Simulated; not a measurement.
# ZrO2: a O vacancy, part 2 of 4

What does a O vacancy do to the electrons of ZrO2 (Pca2_1 host)? The defect is relaxed in a supercell and its densities are compared with the perfect crystal's.

DFT PBE, scalar-relativistic, plane waves, PAW.

### Step 4. The neutral defect

Contents of input.yaml:

```yaml
crystal:
  lattice:
    - [-5.26, 5.068, 5.077]
    - [5.26, -5.068, 5.077]
    - [5.26, 5.068, -5.077]
  atoms:
    - { symbol: Zr, position: [0.741264773, 0.3602081386, 0.3527337458], spin: 0.2 }
    - { symbol: Zr, position: [0.2434936715, 0.862232669, 0.3501870365] }
    - { symbol: Zr, position: [0.2439111473, 0.3616589706, 0.8514691667] }
    - { symbol: Zr, position: [0.7417653624, 0.8610404393, 0.8512779285] }
    - { symbol: Zr, position: [0.2596673292, 0.1439374596, 0.1498703593] }
    - { symbol: Zr, position: [0.760760707, 0.6412145182, 0.1503860239] }
    - { symbol: Zr, position: [0.7603028685, 0.1423491687, 0.6497408996] }
    - { symbol: Zr, position: [0.2560730104, 0.6376296594, 0.6433620829] }
    - { symbol: Zr, position: [0.009655755, 0.1127415785, 0.3690612927], spin: 0.2 }
    - { symbol: Zr, position: [0.5098365263, 0.612599396, 0.3687065841] }
    - { symbol: Zr, position: [0.510578013, 0.1098309703, 0.8690259129] }
    - { symbol: Zr, position: [0.0124704872, 0.6121444075, 0.8691885218] }
    - { symbol: Zr, position: [0.993921746, 0.3930853063, 0.1315708106], spin: 0.2 }
    - { symbol: Zr, position: [0.496635328, 0.8956625393, 0.1313775691] }
    - { symbol: Zr, position: [0.4937408601, 0.391992288, 0.6326953485] }
    - { symbol: Zr, position: [0.9931320388, 0.8925594619, 0.6326893703] }
    - { symbol: O, position: [0.4106787122, 0.7623956261, 0.2802881456] }
    - { symbol: O, position: [0.4133743762, 0.2635736273, 0.7841125133] }
    - { symbol: O, position: [0.9109352838, 0.7622293352, 0.7829338007] }
    - { symbol: O, position: [0.2310543554, 0.3808624237, 0.2235223307] }
    - { symbol: O, position: [0.7319528537, 0.8798880695, 0.2200224127] }
    - { symbol: O, position: [0.7314077971, 0.3802889147, 0.7183572964] }
    - { symbol: O, position: [0.229033694, 0.8778232028, 0.7181785131] }
    - { symbol: O, position: [0.9787183595, 0.0214538216, 0.104562524] }
    - { symbol: O, position: [0.4807908718, 0.5093877436, 0.1023257866] }
    - { symbol: O, position: [0.4802605087, 0.0118936409, 0.6013182431] }
    - { symbol: O, position: [0.9796235791, 0.5059043636, 0.5970750464] }
    - { symbol: O, position: [0.661855463, 0.130141742, 0.3994196703] }
    - { symbol: O, position: [0.1569519825, 0.6290149328, 0.3957889278] }
    - { symbol: O, position: [0.1589136834, 0.1304249417, 0.8992216412] }
    - { symbol: O, position: [0.6590436103, 0.6297362097, 0.8996335166] }
    - { symbol: O, position: [0.739717259, 0.3847896131, 0.1229483017], spin: 0.2 }
    - { symbol: O, position: [0.2307531384, 0.8855864878, 0.1143450867] }
    - { symbol: O, position: [0.2271483947, 0.3804620532, 0.6104212676] }
    - { symbol: O, position: [0.7303339233, 0.8843877826, 0.6156722259] }
    - { symbol: O, position: [0.518493521, 0.3660734751, 0.3861072875] }
    - { symbol: O, position: [0.0191092895, 0.8668594701, 0.3846641974] }
    - { symbol: O, position: [0.0203872908, 0.3670660251, 0.885051159] }
    - { symbol: O, position: [0.5179947118, 0.8658191636, 0.8828739144] }
    - { symbol: O, position: [0.2684172298, 0.1337394694, 0.403411313] }
    - { symbol: O, position: [0.7694415237, 0.6357007589, 0.4046227506] }
    - { symbol: O, position: [0.7692311264, 0.1349538755, 0.903292814] }
    - { symbol: O, position: [0.2708288394, 0.6344481227, 0.9025230488] }
    - { symbol: O, position: [0.4780378623, 0.1179909748, 0.0959895596] }
    - { symbol: O, position: [0.9793699197, 0.617538281, 0.0944731292] }
    - { symbol: O, position: [0.9806624469, 0.1163339097, 0.5973729441] }
    - { symbol: O, position: [0.480331443, 0.6158315833, 0.596969604] }
magnetization:
  spin_polarized: true
basis:
  ecutwfc: 420
  fft_grid_basis: typed
kpoints:
  mp_grid: { grid: [2, 2, 2] }
hamiltonian:
  xc: pbe
  pseudopotentials: { kind: paw }
scf:
  occupations: { method: gaussian, width: 0.05 }
output:
  forces: true
  stress: false
  eigenvalues: true
  bader: true
  write_density: true
  volumetric_format: npy
  populations: true
```

Command:

```bash
$ dft run input.yaml --threads 4 --pin off --max-ram 10240MiB --backend cpu --events-out ev --progress --plain --runs-dir out
```

Output:

```text
Warning: RAYON_NUM_THREADS=4 ignored (pool sized by the plan → 4); use --threads N
Engine: dft, x86_64-unknown-linux-gnu
Pseudopotentials: kind: paw
Pseudopotential: Zr, paw, valence charge 12, recommended cutoff 420 eV (normal), Zr.paw
Pseudopotential: O, paw, valence charge 6, recommended cutoff 420 eV (normal), O.paw
Functional definition: PBE
  parameter kappa = 0.804
  parameter beta = 0.06672455060314922
  exchange = pbe_x(kappa = kappa, mu = beta*pi^2/3)
  correlation = pbe_c(beta = beta)
Crystal: 47 atoms, lattice volume = 541.364 Å³
Basis set: ecut = 420 eV, 10541 PW (Γ), exchange–correlation on 120×120×120 points (8 copies of the dense FFT grid, shifted against one another)
Bands: 237, of which v1, the nominal top of the filled ones, is band 189 counted from 1 (188 counted from 0)
Symmetry: 1 space group operations
Space group: P1 (ITA 1), of the structure as read, at distance tolerance 8.2e-5 Å
Magnetic group: BNS 1.1 (UNI 1), of the structure as read, at distance tolerance 8.2e-5 Å
k-points: 8
Non-local potential: Zr, projectors of the file, l = 0: 3, l = 1: 2, l = 2: 2, l = 3: 2
Non-local potential: O, projectors of the file, l = 0: 2, l = 1: 2, l = 2: 1
PAW form: soft (Blöchl's): semilocal exchange-correlation on the pseudo side does not see the compensation charge
PAW one-centre angular grid: Zr, 590 points (default); XC on 64 Gauss nodes
PAW one-centre angular grid: O, 110 points (default); XC on 64 Gauss nodes
Initial density: superposition of atomic densities (chi_scale 0.1, normalization cell, long waves kept (reshape's long-wave potential 0.17 eV rms))
Starting moments: Σ|m| = 0.8 μB on 4 of 47 sites
Initial wavefunctions: pseudopotential atomic-orbital guess
Functional: x = pbe(κ = 0.804, μ = 0.2195149727645171), c = pbe(β = 0.06672455060314922)
SCF iter   1: F=—  HF=-84611.754340 eV  |F-HF|=—  |Δ(HF+E_count)|=         —  Δρ=2.82e-2 (↑2.80e-2 ↓2.82e-2)  dr2=1.70e1  dr2_m=4.54e-2  M=0.000 μB ∫|m|=0.106 μB  β_m=0.30  ethr=3.10e-3  ⟨swp⟩=4.1  Hψ=14065  notcnv=0  defer=176
Mixer restart at iter 1: flushing history
preconditioner: auto → Resta (q_TF=auto, 2.570 Å⁻¹)  ε∞=4.1  [insulator: Δε(μ)=1.159 eV  Ē_g=16.802 eV  σ=0.050 eV  W_gap=1.00  n_scr=148 (ndim 8)  ℏωp=29.7 eV  f_vac=0.000  D(μ)=0.00/eV (n_scr^D=0)  ε∞_Penn≈4.1]
spin=Collinear: Resta preconditioning applied to the charge; magnetization (m = ρ↑ − ρ↓) channel mixes plain (no charge-response kernel on spin).
SCF iter   2: F=—  HF=-84610.728584 eV  |F-HF|=—  |Δ(HF+E_count)|=    1.03e0  Δρ=2.00e-2 (↑1.96e-2 ↓2.00e-2)  dr2=7.60e0  dr2_m=2.33e-2  M=0.000 μB ∫|m|=0.085 μB  β_m=0.55  ethr=3.10e-3  ⟨swp⟩=2.0  Hψ=4478  notcnv=0  defer=656
SCF iter   3: F=—  HF=-84612.026609 eV  |F-HF|=—  |Δ(HF+E_count)|=    1.30e0  Δρ=6.79e-3 (↑6.79e-3 ↓6.73e-3)  dr2=1.10e0  dr2_m=1.32e-3  M=0.000 μB ∫|m|=0.032 μB  β_m=0.59  ethr=2.01e-3  ⟨swp⟩=2.5  Hψ=5961  notcnv=0  defer=658
SCF iter   4: F=—  HF=-84612.129878 eV  |F-HF|=—  |Δ(HF+E_count)|=   1.03e-1  Δρ=2.26e-3 (↑2.25e-3 ↓2.26e-3)  dr2=8.22e-2  dr2_m=4.71e-5  M=0.000 μB ∫|m|=0.007 μB  β_m=0.76  ethr=2.90e-4  ⟨swp⟩=2.5  Hψ=5972  notcnv=0  defer=644
SCF iter   5: F=—  HF=-84612.191423 eV  |F-HF|=—  |Δ(HF+E_count)|=   6.15e-2  Δρ=1.12e-3 (↑1.12e-3 ↓1.11e-3)  dr2=2.34e-2  dr2_m=2.96e-6  M=0.000 μB ∫|m|=0.002 μB  β_m=0.69  ethr=2.18e-5  ⟨swp⟩=2.0  Hψ=5910  notcnv=0  defer=644
SCF iter   6: F=—  HF=-84612.191792 eV  |F-HF|=—  |Δ(HF+E_count)|=   3.69e-4  Δρ=3.32e-4 (↑3.32e-4 ↓3.30e-4)  dr2=2.00e-3  dr2_m=1.43e-6  M=0.000 μB ∫|m|=0.001 μB  β_m=0.78  ethr=6.20e-6  ⟨swp⟩=2.0  Hψ=5776  notcnv=0  defer=644
SCF iter   7: F=—  HF=-84612.193623 eV  |F-HF|=—  |Δ(HF+E_count)|=   1.83e-3  Δρ=2.15e-4 (↑2.11e-4 ↓2.15e-4)  dr2=9.00e-4  dr2_m=1.41e-7  M=0.000 μB ∫|m|=0.001 μB  β_m=0.70  ethr=5.29e-7  ⟨swp⟩=2.0  Hψ=5792  notcnv=0  defer=644
SCF iter   8: F=—  HF=-84612.193867 eV  |F-HF|=—  |Δ(HF+E_count)|=   2.44e-4  Δρ=4.04e-5 (↑4.04e-5 ↓4.01e-5)  dr2=3.27e-5  dr2_m=1.16e-8  M=0.000 μB ∫|m|=0.000 μB  β_m=0.82  ethr=2.38e-7  ⟨swp⟩=2.0  Hψ=5785  notcnv=0  defer=644
SCF iter   9: F=—  HF=-84612.193882 eV  |F-HF|=—  |Δ(HF+E_count)|=   1.47e-5  Δρ=1.44e-5 (↑1.44e-5 ↓1.43e-5)  dr2=3.77e-6  dr2_m=1.24e-9  M=0.000 μB ∫|m|=0.000 μB  β_m=0.89  ethr=8.66e-9  ⟨swp⟩=2.0  Hψ=5599  notcnv=0  defer=644
SCF iter  10: F=—  HF=-84612.193887 eV  |F-HF|=—  |Δ(HF+E_count)|=   5.64e-6  Δρ=1.03e-5 (↑1.03e-5 ↓1.03e-5)  dr2=1.97e-6  dr2_m=1.84e-10  M=0.000 μB ∫|m|=0.000 μB  β_m=0.77  ethr=9.96e-10  ⟨swp⟩=2.0  Hψ=5792  notcnv=0  defer=644
SCF iter  11: F=—  HF=-84612.193887 eV  |F-HF|=—  |Δ(HF+E_count)|=   1.01e-7  Δρ=3.50e-6 (↑3.48e-6 ↓3.50e-6)  dr2=2.28e-7  dr2_m=9.81e-11  M=0.000 μB ∫|m|=0.000 μB  β_m=0.76  ethr=5.21e-10  ⟨swp⟩=2.0  Hψ=5785  notcnv=0  defer=644
SCF iter  12: F=-84612.193887 eV  HF=-84612.193887 eV  |F-HF|=2.47e-10  |Δ(HF+E_count)|=   7.41e-8  Δρ=9.40e-7 (↑9.40e-7 ↓9.29e-7)  dr2=1.85e-8  dr2_m=2.91e-11  M=0.000 μB ∫|m|=0.000 μB  ethr=2.65e-11  ⟨swp⟩=10.9  Hψ=16174  notcnv=0
SCF 1 converged in 12 iterations: F = -84612.193887 eV  dr2 = 1.85e-8
WARN: the starting moments were not kept: the SCF closed with an absolute magnetisation of 3.7e-5 μB, where they sum to 0.8 μB in size (4 sites). That is at most 0.1 of that sum. Measured as dr2_m measures the in/out step, that magnetisation stands 7.7e-11 eV from none, at or under the dr2_threshold of 1.0e-7 eV: it is no larger than a step whose dr2_m would equal this threshold. The system may hold no moment; this SCF shows only that its start led to no more than that. To try another start: raise the starting moments (crystal.atoms[].spin, magnetization.per_species, magnetization.initial_magnetization, or on a non-collinear deck that types none of these the spinor_matrix: blocks that start its atoms; where the total moment is fixed, keep their sum and leave initial_magnetization as it is; typed ones take the place of any that the run laid by itself, positive ones on a crystal's lanthanoids without a Hubbard term where scf.initial_density.shell_occupations: [] is typed) or, if the notice of its spin-set hold's release reads "site moments contracting" or "site moments show no strong build", lengthen the hold (scf.mixing.spin_hold: { on: { confirm: 4 } }). Each may lead to a state that holds a moment. A second SCF, from the converged charge density, with the starting moments and any scf.initial_density.shell_occupations laid on it anew, would have followed, and was not run: the deck does not ask for one (magnetization.retry_lost_moments is false, the default). To let it run, set magnetization.retry_lost_moments: true and run the deck again, where that key's refused combinations let it; where memory then withholds it, that run's warning says so.
SCF converged after 12 iterations
Magnetization: 0.0000 μB (189.0000 up, 189.0000 down)
Absolute magnetization: 0.0000 μB (∫|ρ↑−ρ↓|, with the PAW one-centre terms)
Spin contamination: 0.0000 ħ² per cell (⟨S²⟩ above its minimum at these occupations)
Per-site moments (μB) at R_I (Å): [(-1.4521188407075925e-6, 0.8308287945334454), (7.733801555205248e-8, 0.8407962718301811), (7.724642870663936e-8, 0.840717841773143), (2.023655808709187e-8, 0.844716573305668), (-8.976301395095119e-8, 0.8403892328592971), (-1.449880091077581e-7, 0.8440699980782864), (-2.0211376689209227e-7, 0.8410423409250236), (1.9646569144212541e-7, 0.837516101422123), (-3.75196425186201e-7, 0.876198498883158), (-9.794227857513709e-9, 0.8387955586410895), (-2.4215282711492895e-8, 0.842926946045116), (4.646698670753114e-8, 0.8410487990699014), (2.1359318944232675e-6, 0.8386207920466769), (-6.97919394899999e-7, 0.8389406379330002), (-1.6629933409300424e-8, 0.8384921693208819), (-1.8663864875947135e-8, 0.8383983674141264), (2.218797470919587e-8, 0.8387955586410895), (1.664407085585812e-8, 0.842926946045116), (-1.4283296481878643e-9, 0.8410487990699014), (8.601429050834433e-8, 0.8386207920466769), (-3.9429612113674235e-8, 0.8389406379330002), (-6.70213427411081e-9, 0.8384921693208819), (-1.0615646259236806e-8, 0.8383983674141264), (1.3247046363390448e-7, 0.844716573305668), (3.1226258388133976e-8, 0.840717841773143), (-1.1861633926534882e-8, 0.8407962718301811), (4.2915157344403017e-7, 0.8308287945334454), (-3.5099480155996924e-7, 0.8410423409250236), (1.577854368629813e-7, 0.837516101422123), (2.4669612571822985e-10, 0.8403892328592971), (6.653084829727503e-9, 0.8440699980782864), (-2.7883652935680674e-7, 0.8728269320478368), (1.1029062100340306e-8, 0.8790880087802788), (2.0154608841357765e-7, 0.876885545328035), (8.005193874143204e-9, 0.8776810362626525), (7.89701085382572e-8, 0.8743886333337089), (2.378512065458982e-7, 0.8807512060905692), (1.8757944952455896e-7, 0.8769654944181579), (-7.205230982559303e-8, 0.8738115226595167), (-4.89275178312013e-8, 0.880798559568215), (2.1745414588524067e-8, 0.8757179785609913), (-1.2092927053472328e-7, 0.8789502183746819), (-1.0749031159774244e-8, 0.8825664697260316), (-1.394247825616958e-7, 0.8752080209489271), (5.267828147278911e-8, 0.8722228073035267), (4.8860028485360134e-8, 0.877608111738617), (-9.722394231505087e-9, 0.8786022200306487)]
Free energy (F): -84612.193887 eV
Harris-Foulkes:  -84612.193887 eV  (|F-HF|=2.47e-10)
Internal energy: -84612.193887 eV  (E = F + TS)
E sigma→0 (E₀):  -84612.193887 eV
Fermi energy:    14.357297 eV
--- Per-component energies (eV) ---
  E_band       = -1256.437755
  E_kinetic    = 10829.258703
  E_local      = -19085.390899  (includes V_loc(G=0)·N_el)
  E_nonlocal   = 2698.593735
  E_hartree    = 6347.785088
  E_xc         = -4914.601873
  E_vxc        = -6026.923868  (∫ρ·V_xc dr)
  E_paw        = -52146.772340  (= ΣΔE_a)
  E_vpaw       = -2367.628519  (= ΣTr[D̂ρ^β])
  E_aug_tail   = 0.077127  (compensation charges beyond the density's cutoff)
  E_ewald      = -28341.143427
  E_smearing   = -0.000000  (= −TS)
  E_closure    = -0.000000  (closes the sum)
  Σ components = -84612.193887   (vs F -84612.193887, Δ=0.00e0)
--- Forces (eV/Å), atoms counted from 1 ---
  atom   1  Zr    -0.01699315    -0.00659555     0.00008921
  atom   2  Zr    -0.00148865    -0.00405078    -0.00106966
  atom   3  Zr     0.00533524    -0.00102458     0.00227428
  atom   4  Zr     0.00277288     0.00673855     0.00050368
  atom   5  Zr     0.00370284     0.00528617    -0.00300950
  atom   6  Zr     0.00217178     0.00798167    -0.00037043
  atom   7  Zr    -0.00673246    -0.00719857     0.00197642
  atom   8  Zr     0.00195464    -0.00121087    -0.00155556
  atom   9  Zr    -0.00514628     0.00019132    -0.00040487
  atom  10  Zr    -0.00437415    -0.00268419    -0.00695161
  atom  11  Zr     0.00210577     0.00670001    -0.00044137
  atom  12  Zr    -0.00868972     0.00059802     0.00700514
  atom  13  Zr    -0.00147291     0.00004114    -0.00237111
  atom  14  Zr     0.00325521     0.00162132     0.00608543
  atom  15  Zr    -0.00431838     0.00114580     0.00287329
  atom  16  Zr    -0.00027422    -0.00422966     0.00254638
  atom  17  O     -0.00013362    -0.00298932     0.00533232
  atom  18  O     -0.00141525     0.00036769     0.00108888
  atom  19  O      0.00448973     0.00228444    -0.00188583
  atom  20  O     -0.00036759     0.00015911     0.00807337
  atom  21  O     -0.00174212     0.00460170    -0.00723940
  atom  22  O     -0.00297447     0.00186928    -0.00204349
  atom  23  O      0.00408711     0.00096503     0.00522483
  atom  24  O     -0.00676180     0.00058864    -0.00160594
  atom  25  O     -0.00282478    -0.00505422    -0.00242735
  atom  26  O      0.00377048     0.00124625    -0.00090914
  atom  27  O      0.01018556     0.01050983     0.00043025
  atom  28  O      0.00763662     0.00136224    -0.01312926
  atom  29  O      0.00408742    -0.00049759     0.00821580
  atom  30  O     -0.00164626    -0.00546898    -0.00004812
  atom  31  O     -0.00316255    -0.00011601     0.00368452
  atom  32  O      0.00155685    -0.01051785    -0.00075393
  atom  33  O     -0.00348781    -0.00155597    -0.00460189
  atom  34  O      0.00342566     0.00066935    -0.00124857
  atom  35  O      0.00373900    -0.00026866     0.00248068
  atom  36  O     -0.00386708     0.00370987     0.00257529
  atom  37  O      0.00405958    -0.00036026    -0.00047537
  atom  38  O      0.00392905     0.00476717    -0.00625021
  atom  39  O      0.00090524    -0.00189793     0.00194132
  atom  40  O     -0.00647380     0.00347954    -0.00282652
  atom  41  O     -0.00066802    -0.00018274     0.00244105
  atom  42  O      0.00131724    -0.00436646    -0.00033175
  atom  43  O      0.00039190     0.00191816     0.00003616
  atom  44  O      0.00541949    -0.00668983    -0.00312871
  atom  45  O      0.00491471    -0.00240858     0.00185305
  atom  46  O     -0.00278563    -0.00049176     0.00009233
  atom  47  O      0.00258842     0.00104091    -0.00180739
  max |Σ_I F_I| component: 6.33e-5 eV/Å
--- Band table (eV; the first three rows and the last of 16) ---
[... 4 lines left out ...]
--- Löwdin populations: 47 sites ---
  site symbol       q [e]    m [muB]
     0     Zr     10.7347    -0.0000
     1     Zr     10.5681     0.0000
     2     Zr     10.5594     0.0000
     3     Zr     10.5580     0.0000
     4     Zr     10.5615    -0.0000
     5     Zr     10.5588    -0.0000
     6     Zr     10.5606    -0.0000
     7     Zr     10.6048     0.0000
     8     Zr     10.7412    -0.0000
     9     Zr     10.5661    -0.0000
    10     Zr     10.5667    -0.0000
    11     Zr     10.5626     0.0000
    12     Zr     10.7557     0.0000
    13     Zr     10.6053    -0.0000
    14     Zr     10.5615    -0.0000
    15     Zr     10.5623    -0.0000
    16      O      6.6744    -0.0000
    17      O      6.6748     0.0000
    18      O      6.6755    -0.0000
    19      O      6.6639     0.0000
    20      O      6.6610     0.0000
    21      O      6.6708    -0.0000
    22      O      6.6737    -0.0000
    23      O      6.6663     0.0000
    24      O      6.6712     0.0000
    25      O      6.6724    -0.0000
    26      O      6.6606     0.0000
    27      O      6.6578    -0.0000
    28      O      6.6581     0.0000
    29      O      6.6703     0.0000
    30      O      6.6731     0.0000
    31      O      6.6643    -0.0000
    32      O      6.6727     0.0000
    33      O      6.6642     0.0000
    34      O      6.6697     0.0000
    35      O      6.6700     0.0000
    36      O      6.6692     0.0000
    37      O      6.6712     0.0000
    38      O      6.6691    -0.0000
    39      O      6.6678    -0.0000
    40      O      6.6725    -0.0000
    41      O      6.6667    -0.0000
    42      O      6.6766    -0.0000
    43      O      6.6656    -0.0000
    44      O      6.6676     0.0000
    45      O      6.6685     0.0000
    46      O      6.6707    -0.0000
  spilling = 0.004345 (of n_electrons = 378.000000)
--- Bader charges: 47 sites ---
  site symbol  charge [e]  shift [e]    m [muB]
     0     Zr      2.2927     0.0004     0.0000
     1     Zr      2.5928     0.0001     0.0000
     2     Zr      2.5974     0.0001     0.0000
     3     Zr      2.6027     0.0001     0.0000
     4     Zr      2.5969     0.0001     0.0000
     5     Zr      2.5928     0.0000     0.0000
     6     Zr      2.5975     0.0001     0.0000
     7     Zr      2.5792     0.0001     0.0000
     8     Zr      2.1439     0.0001     0.0000
     9     Zr      2.5949     0.0001     0.0000
    10     Zr      2.5984     0.0001     0.0000
    11     Zr      2.5973     0.0001     0.0000
    12     Zr      2.2833     0.0002     0.0000
    13     Zr      2.5671     0.0001     0.0000
    14     Zr      2.5962     0.0001     0.0000
    15     Zr      2.5973     0.0002     0.0000
    16      O     -1.2937     0.0003     0.0000
    17      O     -1.2963     0.0003     0.0000
    18      O     -1.2962     0.0003     0.0000
    19      O     -1.2969     0.0003     0.0000
    20      O     -1.3014     0.0003     0.0000
    21      O     -1.2928     0.0003     0.0000
    22      O     -1.2930     0.0003     0.0000
    23      O     -1.3078     0.0003     0.0000
    24      O     -1.2934     0.0003     0.0000
    25      O     -1.2941     0.0003     0.0000
    26      O     -1.3085     0.0004     0.0000
    27      O     -1.3103     0.0003     0.0000
    28      O     -1.3071     0.0004     0.0000
    29      O     -1.2928     0.0003     0.0000
    30      O     -1.2931     0.0003     0.0000
    31      O     -1.3383     0.0002     0.0000
    32      O     -1.3071     0.0002     0.0000
    33      O     -1.3215     0.0002     0.0000
    34      O     -1.3069     0.0002     0.0000
    35      O     -1.2986     0.0002     0.0000
    36      O     -1.2947     0.0002     0.0000
    37      O     -1.3036     0.0002     0.0000
    38      O     -1.3125     0.0002     0.0000
    39      O     -1.3024     0.0002     0.0000
    40      O     -1.3066     0.0002     0.0000
    41      O     -1.3179     0.0002     0.0000
    42      O     -1.3082     0.0002     0.0000
    43      O     -1.3189     0.0002     0.0000
    44      O     -1.3027     0.0002     0.0000
    45      O     -1.3051     0.0002     0.0000
    46      O     -1.3077     0.0002     0.0000
  estimated error of the sums over rays = 5.7e-4 e
```

It took 3.7 min on 4 threads of Intel Xeon Platinum 8259CL at 2.50GHz (Skylake/Cascade Lake), shared host; peak memory 3.6 GiB.

Density of the defect cell less that of the perfect one in a lattice plane of the grid's cell (edges 8.90 and 8.90 Å, at 0.264 of the third edge), which holds O.

Ten even steps from ' ' (-6.71 e/Å³) to '@' (0.20 e/Å³):
```
@@@@@@@@@@@@@@@@@@@@@@@@@@@@@@@@@@@@@@@@@@@@@@@@
@@@@@@@@@@@@@@@@@@@@@@@@@@@@@@@@@@@@@@@@@@@@@@@@
@@@@@@@@@@@@@@@@@@@@@@@@@@@@@@@@@@@@@@@@@@@@@@@@
@@@@@@@@@@@@@@@@@@@@@@@@@@@@@@@@@@@@@@@@@@@@@@@@
@@@@@@@@@@@@@@@@@@@@@@@@@@@@@@@@@@@@@@@@@@@@@@@@
@@@@@@@@@@@@@@@@@@@@@@@@@@@@@@@@@@@@@@@@@@@@@@@@
@@@@@@@@@@@@@@@@@@@@@@@@@@@@@@@@@@@@@@@@@@@@@@@@
@@@@@@@@@@@@@@@@@@@@@@@@@@@@@@@@@@@@@@@@@@@@@@@@
@@@@@@@@@@@@@@@@@@@@@@@@@@@@@@@@@@@@@@@@@@@@@@@@
@@@@@@@@@@@@@@@@@@@@@@@@@@@@@@@@@@@@@@@@@@@@@@@@
@@@@@@@@@@@@@@@@@@@@@@@@@@@@@@@@@@@@@@@@@@@@@@@@
@@@@@@@@@@@@@@@@@@@@@@@@@@@@@@@@@@@@@@@@@@@@@@@@
%%@@@@@@@@@@@@@@@@@@@@@@@@@@@@@@@@@@@@@@@@%%****
%%@@@@@@@@@@@@@@@@@@@@@@@@@@@@@@@@@@@@@@%%--  --
@@@@@@@@@@@@@@@@@@@@@@@@@@@@@@@@@@@@@@@@##--::**
@@@@@@@@@@@@@@@@@@@@@@@@@@@@@@@@@@@@@@@@%%%%%%@@
@@@@@@@@@@@@@@@@@@@@@@@@@@@@@@@@@@@@@@@@@@@@@@@@
@@@@@@@@@@@@@@@@@@@@@@@@@@@@@@@@@@@@@@@@@@@@@@@@
@@@@@@@@@@@@@@@@@@@@@@@@@@@@@@@@@@@@@@@@@@@@@@@@
@@@@@@@@@@@@@@@@@@@@@@@@@@@@@@@@@@@@@@@@@@@@@@@@
```
Columns run along the first of these edges and rows up along the second, over one cell in 24 and 20 even steps from the bottom left corner. Atoms in the plane (fractional): O at (0.41, 0.78).

(Continued in part 3 of 4.)
